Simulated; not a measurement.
# GeH4+ (doublet): one geometry, many settings at scale of all distances = 1.747, part 2 of 2

Gaussian basis; the settings change from run to run. Earlier steps stand in the parts before.

**4. BCCD(T) on ROHF/6-31G**

File in.yaml:

```yaml
crystal:
  periodic: [false, false, false]
  atoms:
    - {symbol: Ge, position_ang: [0.000000, 0.000000, 0.000000]}
    - {symbol: H, position_ang: [0.980597, 1.806267, 1.803936]}
    - {symbol: H, position_ang: [-0.995550, -1.798868, 1.803140]}
    - {symbol: H, position_ang: [-0.976964, 1.800838, -1.811321]}
    - {symbol: H, position_ang: [0.991917, -1.808237, -1.795755]}
basis:
  gaussian: {orbitals: 6-31G}
total_charge: 1
magnetization: {spin_polarized: false, initial_magnetization: 1}
correlation: {method: bccd_t, electrons: all}
```

Launch:

```sh
$ dft run in.yaml --threads 1 --pin off --events-out ev --progress --plain --max-ram 2393MiB
```

The log of the run:

```text
Functional definition: HF
  name "HF"
  cite "Fock, Z. Phys. 61, 126 (1930) doi:10.1007/BF01340294"
  parent pbe
  exchange = exact_x
  correlation = 0
390 factors; integrals over basis functions are off by at most 4.8e-4 eV
mean field evaluation 1: about -56504.0857 eV, gradient 3.5e0 eV
mean field evaluation 2: about -56504.0845 eV, gradient 3.5e0 eV
mean field evaluation 4: about -56504.2412 eV, gradient 7.3e-1 eV
mean field evaluation 8: about -56504.2514 eV, gradient 8.5e-3 eV
mean field evaluation 16: about -56504.4694 eV, gradient 1.1e0 eV
mean field evaluation 32: about -56504.2514 eV, gradient 3.4e-3 eV
mean field evaluation 64: about -56504.2514 eV, gradient 1.9e-2 eV
mean field evaluation 96: about -56505.5791 eV, gradient 3.2e-1 eV
mean field evaluation 128: about -56501.2869 eV, gradient 1.8e0 eV
mean field evaluation 160: about -56502.3710 eV, gradient 9.0e-4 eV
mean field evaluation 192: about -56503.8554 eV, gradient 3.5e-3 eV
mean field evaluation 224: about -56500.8449 eV, gradient 1.2e-1 eV
mean field evaluation 256: about -56503.8554 eV, gradient 1.3e-3 eV
mean field evaluation 288: about -56501.4709 eV, gradient 1.8e-1 eV
mean field evaluation 320: about -56503.8563 eV, gradient 2.0e-2 eV
mean field evaluation 352: about -56504.2514 eV, gradient 7.7e-3 eV
mean field evaluation 384: about -56501.4702 eV, gradient 7.2e-4 eV
mean field evaluation 416: about -56499.3231 eV, gradient 1.3e0 eV
mean field evaluation 448: about -56503.8560 eV, gradient 1.8e-2 eV
mean field evaluation 480: about -56500.5493 eV, gradient 8.2e0 eV
mean field evaluation 512: about -56501.7529 eV, gradient 1.0e0 eV
mean field evaluation 544: about -56500.8450 eV, gradient 1.9e-3 eV
mean field -56505.58218305 eV, -2076.5418443679 hartree, gradient 2.6e-6 eV, S^2 0.750000; 15 other end points of the search recorded, 0 dependent functions left out
mean field evaluation 576: about -56507.1560 eV, gradient 4.1e-2 eV
mean field evaluation 608: about -56509.8178 eV, gradient 6.4e0 eV
mean field evaluation 640: about -56507.1431 eV, gradient 6.1e-1 eV
mean field evaluation 672: about -56510.5017 eV, gradient 9.5e-1 eV
mean field evaluation 704: about -56510.5544 eV, gradient 1.2e-2 eV
mean field evaluation 736: about -56504.3114 eV, gradient 1.1e0 eV
mean field evaluation 768: about -56503.8554 eV, gradient 1.3e-4 eV
determinant -56505.58218305 eV, -2076.5418443679 hartree, with singles and doubles -56516.14334995 eV, -2076.9299600928 hartree
determinant -56504.50301396 eV, -2076.5021856353 hartree, with singles and doubles -56516.06102532 eV, -2076.9269347183 hartree
determinant -56504.25142739 eV, -2076.4929399992 hartree, with singles and doubles -56515.53863769 eV, -2076.9077373272 hartree
determinant -56503.85537096 eV, -2076.4783851939 hartree, with singles and doubles -56516.02747506 eV, -2076.9257017693 hartree
determinant -56503.19338468 eV, -2076.4540576471 hartree, with singles and doubles -56514.61771960 eV, -2076.8738942117 hartree
determinant -56502.37096614 eV, -2076.4238343231 hartree, with singles and doubles -56515.17297815 eV, -2076.8942995867 hartree
determinant -56505.58218305 eV, -2076.5418443679 hartree, with singles and doubles -56516.66406558 eV, -2076.9490960393 hartree
determinant -56504.50301396 eV, -2076.5021856353 hartree, with singles and doubles -56516.42805441 eV, -2076.9404227889 hartree
determinant -56503.85537096 eV, -2076.4783851939 hartree, with singles and doubles -56516.78041246 eV, -2076.9533717083 hartree
determinant -56503.85537096 eV, -2076.4783851939 hartree, with singles and doubles -56516.02747512 eV, -2076.9257017714 hartree
determinant -56503.85537096 eV, -2076.4783851939 hartree, with singles and doubles -56516.75187248 eV, -2076.9523228834 hartree
unrestricted determinant -56510.57167639 eV, -2076.7252048662 hartree, S^2 2.5121
reference -56505.58218305 eV, -2076.5418443679 hartree; 18, 17 occupied and 19, 20 virtual orbitals, 390 factors
second order -9.05978436 eV of doubles, -0.00278942 eV of singles
cycle   1  -11.58991604 eV  change   -5.1e-1 eV  update   4.1e-1
cycle   2  -11.50496258 eV  change    8.5e-2 eV  update   1.1e-1
cycle   3  -11.34086719 eV  change    1.6e-1 eV  update   4.9e-2
cycle   4  -11.26798857 eV  change    7.3e-2 eV  update   3.6e-2
cycle   5  -11.26363849 eV  change    4.4e-3 eV  update   2.7e-2
cycle   6  -11.29914757 eV  change   -3.6e-2 eV  update   2.2e-2
cycle   7  -11.32565461 eV  change   -2.7e-2 eV  update   1.6e-2
cycle   8  -11.33071126 eV  change   -5.1e-3 eV  update   1.2e-2
cycle   9  -11.31967047 eV  change    1.1e-2 eV  update   9.9e-3
cycle  10  -11.32120537 eV  change   -1.5e-3 eV  update   6.6e-3
cycle  11  -11.32066717 eV  change    5.4e-4 eV  update   5.6e-3
cycle  12  -11.32028065 eV  change    3.9e-4 eV  update   5.1e-3
cycle  13  -11.32041452 eV  change   -1.3e-4 eV  update   4.9e-3
cycle  14  -11.31830033 eV  change    2.1e-3 eV  update   4.7e-3
cycle  15  -11.31722723 eV  change    1.1e-3 eV  update   4.4e-3
cycle  16  -11.31450050 eV  change    2.7e-3 eV  update   4.2e-3
cycle  17  -11.31029161 eV  change    4.2e-3 eV  update   3.6e-3
cycle  18  -11.30875208 eV  change    1.5e-3 eV  update   4.0e-3
cycle  19  -11.31309839 eV  change   -4.3e-3 eV  update   5.1e-3
cycle  20  -11.31626951 eV  change   -3.2e-3 eV  update   2.6e-3
cycle  21  -11.31819836 eV  change   -1.9e-3 eV  update   1.6e-3
cycle  22  -11.31743668 eV  change    7.6e-4 eV  update   1.4e-3
cycle  23  -11.31611003 eV  change    1.3e-3 eV  update   1.1e-3
cycle  24  -11.31721471 eV  change   -1.1e-3 eV  update   9.0e-4
cycle  25  -11.31600396 eV  change    1.2e-3 eV  update   1.1e-3
cycle  26  -11.31624418 eV  change   -2.4e-4 eV  update   7.0e-4
cycle  27  -11.31598521 eV  change    2.6e-4 eV  update   5.7e-4
cycle  28  -11.31641278 eV  change   -4.3e-4 eV  update   4.4e-4
cycle  29  -11.31650450 eV  change   -9.2e-5 eV  update   2.6e-4
cycle  30  -11.31668078 eV  change   -1.8e-4 eV  update   1.7e-4
cycle  31  -11.31679900 eV  change   -1.2e-4 eV  update   1.3e-4
cycle  32  -11.31687869 eV  change   -8.0e-5 eV  update   1.0e-4
cycle  33  -11.31694564 eV  change   -6.7e-5 eV  update   8.0e-5
cycle  34  -11.31694975 eV  change   -4.1e-6 eV  update   6.4e-5
cycle  35  -11.31708798 eV  change   -1.4e-4 eV  update   5.3e-5
cycle  36  -11.31711947 eV  change   -3.1e-5 eV  update   3.1e-5
cycle  37  -11.31716205 eV  change   -4.3e-5 eV  update   1.9e-5
perturbative correction -0.15295528 eV, -0.0056210028 hartree
WARN: the results are in doubt because among natural orbitals full CI differs from the method by -0.113 eV
Total energy: -56517.05230038 eV, -2076.9633634050 hartree
In doubt: among natural orbitals full CI differs from the method by -0.113 eV
```

Run time: 1.7 min. Hardware: 1 thread of Arm Neoverse V2, shared host.

From the report: correlation -11.4701 eV; largest double amplitude 0.25. The program marks this result as in doubt; its last lines say why.

**5. All runs side by side**

Where basis and cores are those of an earlier FCI/6-31G run (-56512.0640 eV), and the state is the same kind, the miss against it is given. † marks a result that the program doubts.

```tsv
level	correlated	functions	energy (eV)	from FCI (meV)	time
CCSDT on ROHF/6-31G †	outside noble gas	37	-56511.9628	101.2	22 s
NEVPT2(3,10)/def2-SVP †	outside noble gas	52	-56512.7098		73 s
BCCD(T) on ROHF/6-31G †	all	37	-56517.0523		1.7 min
```

**6. Summary of results**

What follows sums up all 2 parts.

| quantity | value |
| --- | --- |
| runs | 3 |
| quickest | CCSDT on ROHF/6-31G †, 22 s |
| slowest | BCCD(T) on ROHF/6-31G †, 1.7 min |

In words: Total energies in different bases, with other cores or another treatment of relativity can't be set against each other. BCCD(T) on ROHF/6-31G † took 5 times as long as CCSDT on ROHF/6-31G †; the jobs differ in more than the method.
